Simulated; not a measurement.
# InGaP2: how settings move the results

The task, for InGaP2: sweep the fraction of exact exchange in PBE0.

Program: an electronic-structure code. Level of theory: DFT PBE, scalar-relativistic, plane waves, PAW for the base; runs at other levels say so in their headings and inputs. These are calculated values, not measurements.

3 further runs of the same task are left out: 3 that didn't finish.

### Step 1. The structure to begin with

Symmetry: R3m, No. 160, trigonal system. The conventional cell has a = 4.055 Å, b = 4.055 Å, c = 19.903 Å, α = 90.00°, β = 90.00°, γ = 120.00°. In (site symmetry 3m) has 4 P at 2.52 to 2.58 Å as nearest neighbours. Ga (site symmetry 3m) is surrounded by 4 P at 2.38 to 2.45 Å. P (site symmetry 3m) is surrounded by 1 Ga at 2.38 Å and 3 In at 2.52 Å. Around P (site symmetry 3m) lie 3 Ga at 2.45 Å and 1 In at 2.58 Å.

Coordinates:

```cif
data_structure
_symmetry_space_group_name_H-M 'R3m:H'
_symmetry_Int_Tables_number 160
_cell_length_a 4.0547
_cell_length_b 4.0547
_cell_length_c 19.9030
_cell_angle_alpha 90.000
_cell_angle_beta 90.000
_cell_angle_gamma 120.000
_cell_volume 283.38
loop_
_atom_site_label
_atom_site_type_symbol
_atom_site_symmetry_multiplicity
_atom_site_Wyckoff_symbol
_atom_site_fract_x
_atom_site_fract_y
_atom_site_fract_z
_atom_site_occupancy
In1 In 3 a 0.33333 0.66667 0.16642 1
Ga1 Ga 3 a 0.66667 0.33333 0.33311 1
P1 P 3 a 0.66667 0.33333 0.21376 1
P2 P 3 a 0.33333 0.66667 0.03671 1
```

The structure comes from the Materials Project (structure only); it is used as listed.

### Step 2. The base run, which the others are set against

Input file input.yaml:

```yaml
crystal:
  lattice:
    - [2.0273717651, 1.1705036343, 6.6343427726]
    - [-2.0273717651, 1.1705036343, 6.6343427726]
    - [0.0, -2.3410072687, 6.6343427726]
  atoms:
    - { symbol: In, position: [0.500247, 0.500247, 0.500247] }
    - { symbol: Ga, position: [0.000219, 0.000219, 0.000219] }
    - { symbol: P, position: [0.119575, 0.119575, 0.119575] }
    - { symbol: P, position: [0.629958, 0.629958, 0.629958] }
basis:
  ecutwfc: 420
kpoints:
  mp_grid: { grid: [12, 12, 12] }
hamiltonian:
  xc: pbe
scf:
  occupations: { method: gaussian, width: 0.02 }
output:
  forces: true
  stress: true
  eigenvalues: true
  populations: true
```

Its results, from an earlier run: -2723.3556 eV/atom at zero smearing, pressure 0.08 GPa, largest force 0.063 eV/Å, gap on the mesh 0.55 eV, in 7 SCF cycles and 52 s.

### Step 3. Fraction of exact exchange in PBE0: 0.1

Edit input.yaml of step 2 so:

```diff
@@ -13,5 +13,5 @@
 kpoints:
-  mp_grid: { grid: [12, 12, 12] }
+  mp_grid: { grid: [6, 6, 6] }
 hamiltonian:
-  xc: pbe
+  xc: { preset: pbe0, exx: 0.1 }
 scf:
@@ -22,2 +22 @@
   eigenvalues: true
-  populations: true
```

Launch:

```bash
dft run input.yaml --threads 1 --pin off --max-ram 2560MiB --backend cpu --events-out ev --progress --plain --runs-dir out
```

Log:

```text
Warning: output.stress: scf.convergence.dr2_threshold = 1e-7 eV (the SCF's general default) is looser than the 4e-10 eV advised for a printed stress (1e-10 eV for each atom of the cell: 4). What an SCF threshold leaves in a stress goes as its square root, and in the free energy as the threshold itself, and one threshold admits the most on a small cell: of the crystals measured, under no hybrid functional and no lock of the moments, on runs that ended without the residual-converged pass, on stresses that held no estimate of that error, the worst erred by over 100 MPa in a component at 1e-7 eV an atom and by under 5 at 1e-10. Set scf.convergence.dr2_threshold to 4e-10 eV or tighter. The threshold is an SCF's pass mark: one that does not reach it within its budget of iterations ends unconverged, or closes short of it on a stop that the run arms, and scf.convergence.dr2_threshold's page says what that costs each kind of run
Warning: output.stress: scf.exx.energy_threshold = 1e-6 eV is looser than the 4e-8 eV advised for a stress under a hybrid functional (1e-8 eV for each atom of the cell: 4). Every SCF of the exchange loop can meet its threshold on dr2 while the loop round them stops early: no threshold on dr2 bounds what that leaves in the stress. Set scf.exx.energy_threshold to 4e-8 eV or tighter. The threshold is the loop's pass mark: a loop that does not reach it within its budget of cycles ends unconverged, and scf.exx.energy_threshold's page has the law
Warning: RAYON_NUM_THREADS=1 ignored (pool sized by the plan → 1); use --threads N
basis.fft_grid_basis auto: the FFT boxes are laid along the combinations [[1, 0, -1], [0, 1, -1], [0, 0, 1]] of the cell's own vectors, 4.055, 4.055 and 7.035 Å long. The dense box has 30×30×48 points. Along the cell's own vectors, as sized, it would have 48×48×48, 2.56 times as many. Of the 6 symmetry operations that the crystal satisfies within crystal.symmetry.tolerance (time reversal apart; of a slab, those that keep its plane) the dense box along the cell's own vectors carries 6, and the one as laid loses 4 of those. basis.fft_grid_basis: typed keeps the cell's own vectors: state it where this run's energies or levels are differenced outside the engine with another run's, or held beside a run that keeps those vectors.
Engine: dft, aarch64-unknown-linux-gnu
Pseudopotentials: kind: paw
Pseudopotential: In, paw, valence charge 13, recommended cutoff 420 eV (normal), In.paw
Pseudopotential: Ga, paw, valence charge 13, recommended cutoff 420 eV (normal), Ga.paw
Pseudopotential: P, paw, valence charge 5, recommended cutoff 420 eV (normal), P.paw
Functional definition: unnamed
  parameter a_1 = 0.1
  exchange = (1 - a_1)*pbe_x + a_1*exact_x
  correlation = pbe_c
Crystal: 4 atoms, lattice volume = 94.462 Å³
Basis set: ecut = 420 eV, 1853 PW (Γ), FFT grids on a1−a3, a2−a3, a3, exchange–correlation on 60×60×96 points (8 copies of the dense FFT grid, shifted against one another)
Bands: 22, of which v1, the nominal top of the filled ones, is band 18 counted from 1 (17 counted from 0)
Symmetry: 6 space group operations
Space group: R3m (ITA 160), of the structure as read, at distance tolerance 4.6e-5 Å
k-points: 32 of 216 (time reversal used)
Non-local potential: In, projectors of the file, l = 0: 2, l = 1: 2, l = 2: 2, l = 3: 2
Non-local potential: Ga, projectors of the file, l = 0: 2, l = 1: 2, l = 2: 3, l = 3: 1
Non-local potential: P, projectors of the file, l = 0: 2, l = 1: 2, l = 2: 2
PAW form: soft (Blöchl's): semilocal exchange-correlation on the pseudo side does not see the compensation charge
PAW frozen core: In, regenerated for the run's functional, and the local potential with it (the file was generated under x = pbe(κ = 0.804, μ = 0.2195149727645171), c = pbe(β = 0.06672455060314922))
PAW frozen core: Ga, regenerated for the run's functional, and the local potential with it (the file was generated under x = pbe(κ = 0.804, μ = 0.2195149727645171), c = pbe(β = 0.06672455060314922))
PAW frozen core: P, regenerated for the run's functional, and the local potential with it (the file was generated under x = pbe(κ = 0.804, μ = 0.2195149727645171), c = pbe(β = 0.06672455060314922))
PAW one-centre angular grid: In, 590 points (default); XC on 64 Gauss nodes
PAW one-centre angular grid: Ga, 590 points (default); XC on 64 Gauss nodes
PAW one-centre angular grid: P, 110 points (default); XC on 64 Gauss nodes
Initial density: superposition of atomic densities (neutral atoms: chi_scale 0, normalization atom), corrected by the library's trained network
Initial wavefunctions: pseudopotential atomic-orbital guess
Functional: x = pbe(κ = 0.804, μ = 0.2195149727645171), c = pbe(β = 0.06672455060314922), warm-up for x = 0.9 pbe(κ = 0.804, μ = 0.2195149727645171) + 0.1 exact, c = pbe(β = 0.06672455060314922)
SCF iter   1: F=—  HF=-10893.408276 eV  |F-HF|=—  |Δ(HF+E_count)|=         —  Δρ=1.61e-3  dr2=6.40e-3  ethr=1.77e-3  ⟨swp⟩=9.0  Hψ=3277  notcnv=1
preconditioner: auto → none  [insulator: Δε(μ)=0.581 eV  Ē_g=13.453 eV  σ=0.020 eV  W_gap=1.00  n_scr=22 (ndim 8)  ℏωp=22.9 eV  f_vac=0.020  D(μ)=0.00/eV (n_scr^D=0)]
SCF iter   2: F=—  HF=-10893.407744 eV  |F-HF|=—  |Δ(HF+E_count)|=   5.32e-4  Δρ=7.51e-4  dr2=1.39e-3  ethr=1.78e-5  ⟨swp⟩=5.9  Hψ=2275  notcnv=0  defer=38
SCF iter   3: F=—  HF=-10893.407520 eV  |F-HF|=—  |Δ(HF+E_count)|=   2.24e-4  Δρ=2.88e-4  dr2=1.47e-4  ethr=3.86e-6  ⟨swp⟩=4.8  Hψ=1808  notcnv=0  defer=15
SCF iter   4: F=-10893.407590 eV  HF=-10893.407580 eV  |F-HF|=1.08e-5  |Δ(HF+E_count)|=   5.93e-5  Δρ=1.32e-4  dr2=2.90e-5  ethr=4.09e-7  ⟨swp⟩=3.8  Hψ=1675  notcnv=0  defer=4
SCF 1 stopped early in 4 iterations: F = -10893.407590 eV  dr2 = 2.90e-5
Initial density: handed on by an earlier stage of this run
Initial wavefunctions: those handed on with the density
Functional: x = 0.9 pbe(κ = 0.804, μ = 0.2195149727645171) + 0.1 exact, c = pbe(β = 0.06672455060314922)
Frozen-core exchange: fock
SCF iter   1: F=—  HF=-10895.465540 eV  |F-HF|=—  |Δ(HF+E_count)|=         —  Δρ=4.01e-3  dr2=6.43e-3  ethr=8.05e-7  ⟨swp⟩=10.2  Hψ=3861  notcnv=0
preconditioner: auto → none  [insulator: Δε(μ)=1.061 eV  Ē_g=14.660 eV  σ=0.020 eV  W_gap=1.00  n_scr=22 (ndim 8)  ℏωp=22.9 eV  f_vac=0.017  D(μ)=0.00/eV (n_scr^D=0)]
SCF iter   2: F=—  HF=-10895.463324 eV  |F-HF|=—  |Δ(HF+E_count)|=   2.22e-3  Δρ=9.38e-4  dr2=6.88e-4  ethr=8.05e-7  ⟨swp⟩=4.0  Hψ=2508  notcnv=0
SCF iter   3: F=—  HF=-10895.464972 eV  |F-HF|=—  |Δ(HF+E_count)|=   1.65e-3  Δρ=9.00e-4  dr2=3.20e-4  ethr=8.05e-7  ⟨swp⟩=4.1  Hψ=2050  notcnv=0
SCF iter   4: F=—  HF=-10895.464947 eV  |F-HF|=—  |Δ(HF+E_count)|=   2.51e-5  Δρ=3.29e-4  dr2=4.97e-5  ethr=8.05e-7  ⟨swp⟩=2.3  Hψ=1299  notcnv=0
SCF iter   5: F=—  HF=-10895.464953 eV  |F-HF|=—  |Δ(HF+E_count)|=   5.88e-6  Δρ=5.06e-5  dr2=1.46e-5  ethr=1.14e-7  ⟨swp⟩=3.6  Hψ=1631  notcnv=0
iter 6 solved again at ethr=1.05e-9 eV; its pass at ethr=3.80e-8 eV (dr2=3.78e-7 eV) is discarded
SCF iter   6: F=-10895.464968 eV  HF=-10895.464968 eV  |F-HF|=4.39e-7  |Δ(HF+E_count)|=   1.53e-5  Δρ=2.52e-5  dr2=5.14e-7  ethr=1.05e-9  ⟨swp⟩=5.2  Hψ=3974  notcnv=0  defer=12
eigensolver tolerance schedule calibrated: the retry pair's looser diagonalisation under-reported the residual by θ = 0.20 (0.13/decade); ethr = c·dr2/N_el runs at the constant in force after the calibration composes with the one it found (an armed cap, an earlier calibration), c = 6.0e-2
SCF 2 stopped early in 6 iterations: F = -10895.464968 eV  dr2 = 5.14e-7
  Residual-converged pass: ⟨swp⟩=3.5  Hψ=1690  notcnv=0  max |occ|·‖R‖ = 6.5e-6 eV (tolerance 6.7e-6 eV)  dr2=5.15e-7  dr2_onsite=2.17e-7  max |Δocc| = 9.9e-324
hybrid outer 1: dexx = +1.651e-3 eV, tail = 2.47e-6 eV
Frozen-core exchange: fock
SCF iter   1: F=—  HF=-10895.464953 eV  |F-HF|=—  |Δ(HF+E_count)|=         —  Δρ=1.21e-5  dr2=1.68e-7  ethr=3.43e-8  ⟨swp⟩=6.8  Hψ=1668  notcnv=0
preconditioner: auto → none  [insulator: Δε(μ)=1.080 eV  Ē_g=14.620 eV  σ=0.020 eV  W_gap=1.00  n_scr=22 (ndim 8)  ℏωp=22.9 eV  f_vac=0.016  D(μ)=0.00/eV (n_scr^D=0)]
SCF iter   2: F=—  HF=-10895.464953 eV  |F-HF|=—  |Δ(HF+E_count)|=   2.91e-8  Δρ=5.42e-6  dr2=2.26e-8  ethr=2.62e-10  ⟨swp⟩=4.0  Hψ=2159  notcnv=0
SCF iter   3: F=-10895.464953 eV  HF=-10895.464953 eV  |F-HF|=1.54e-9  |Δ(HF+E_count)|=   1.74e-8  Δρ=2.07e-6  dr2=3.26e-9  ethr=3.44e-11  ⟨swp⟩=3.9  Hψ=1736  notcnv=0  defer=19
SCF 3 converged in 3 iterations: F = -10895.464953 eV  dr2 = 3.26e-9
  Residual-converged pass: ⟨swp⟩=4.0  Hψ=2016  notcnv=0  max |occ|·‖R‖ = 6.1e-7 eV (tolerance 6.3e-7 eV)  dr2=3.39e-9  dr2_onsite=3.15e-10  max |Δocc| = 0.0e0
hybrid outer 2: dexx = +2.089e-8 eV, tail = 7.26e-9 eV, Δε = 1.61e-3 eV (about 1.23e-4 eV left of the loop's levels), ΔF = 1.15e-3 eV/Å (tail 3.10e-4)
hybrid SCF converged: 2 outer / 9 inner (+4 warm-up), last move |dexx| = 2.09e-8 eV, tail = 7.26e-9 eV
Stability not checked: this state was not tested for a lower state beside it, because the functional holds exact exchange (a hybrid, or Hartree-Fock), whose exchange loop this test does not read (fock_operator; see scf.lower_state_search)
Free energy (F): -10895.464953 eV
Frozen-core exchange: fock
Harris-Foulkes:  -10895.464953 eV  (|F-HF|=1.54e-9)
Internal energy: -10895.464953 eV  (E = F + TS)
E sigma→0 (E₀):  -10895.464953 eV
Fermi energy:    6.891371 eV
--- Per-component energies (eV) ---
  E_band       = -156.974718
  E_kinetic    = 497.098535
  E_local      = -3666.835124  (includes V_loc(G=0)·N_el)
  E_nonlocal   = 860.836633
  E_hartree    = 1598.719746
  E_xc         = -368.482680
  E_vxc        = -251.853654  (∫ρ·V_xc dr)
  E_exx        = -44.414725  (= α·E_x^exact, valence–valence)
  E_paw        = -7280.652985  (= ΣΔE_a)
  E_vpaw       = -704.831578  (= ΣTr[D̂ρ^β])
  E_aug_tail   = -0.000080  (compensation charges beyond the density's cutoff)
  E_ewald      = -2491.919914
  E_core_change = 0.185640  (= ΣΔE_core)
  E_smearing   = -0.000000  (= −TS)
  E_closure    = 0.000001  (closes the sum)
  Σ components = -10895.464953   (vs F -10895.464953, Δ=-1.82e-12)
--- Forces (eV/Å), atoms counted from 1 ---
  atom   1  In     0.00000000    -0.00000000     0.04689559
  atom   2  Ga     0.00000000    -0.00000000     0.00580308
  atom   3  P      0.00000000    -0.00000000     0.01415769
  atom   4  P     -0.00000000     0.00000000    -0.06683505
  max |Σ_I F_I| component: 2.13e-5 eV/Å
--- Stress (GPa, compression-positive) ---
       -0.818595       0.000000       0.000000
        0.000000      -0.818595       0.000000
        0.000000       0.000000      -0.842183
  P = ⅓ Tr σ = -0.8265 GPa (-8.265 kbar)
--- Band table (eV; the first three rows and the last of 32) ---
  k-point 0: bands = ["-9.4189", "-9.3662", "-9.3662", "-9.3075", "-9.3075", "-8.5884", "-8.5351", "-8.5351", "-8.3892", "-8.3892", "-5.9925", "-4.1396", "0.0120", "5.1443", "5.1443", "6.1946", "6.3513", "6.3513", "7.4312", "8.5087", "10.7652", "10.7652"]
  k-point 1: bands = ["-9.4163", "-9.3725", "-9.3603", "-9.3101", "-9.3066", "-8.6049", "-8.5312", "-8.5182", "-8.3986", "-8.3868", "-5.6930", "-3.9467", "0.1783", "3.5772", "4.4350", "4.8321", "5.7908", "5.8175", "8.8668", "9.6111", "10.4505", "11.3316"]
  k-point 2: bands = ["-9.4157", "-9.3810", "-9.3499", "-9.3149", "-9.3036", "-8.6545", "-8.5061", "-8.4900", "-8.4140", "-8.3759", "-4.8774", "-3.5774", "0.2162", "2.0259", "2.6296", "4.3474", "4.6350", "5.0173", "9.0480", "9.8802", "10.6767", "12.2750"]
  k-point 31: bands = ["-9.4180", "-9.3658", "-9.3658", "-9.3072", "-9.3072", "-8.5922", "-8.5358", "-8.5358", "-8.3894", "-8.3894", "-5.4309", "-5.1123", "2.3341", "2.6955", "5.3715", "5.3715", "5.9582", "5.9582", "8.0375", "9.2484", "11.2591", "11.2591"]
```

Wall time 4.8 min (1 thread of Arm Neoverse V1, shared host); peak memory 2.1 GiB.

Read-out: -2723.8662 eV/atom at zero smearing, pressure -0.83 GPa, largest force 0.067 eV/Å and a gap of 1.08 eV on the mesh.

(Continued in part 2 of 2.)
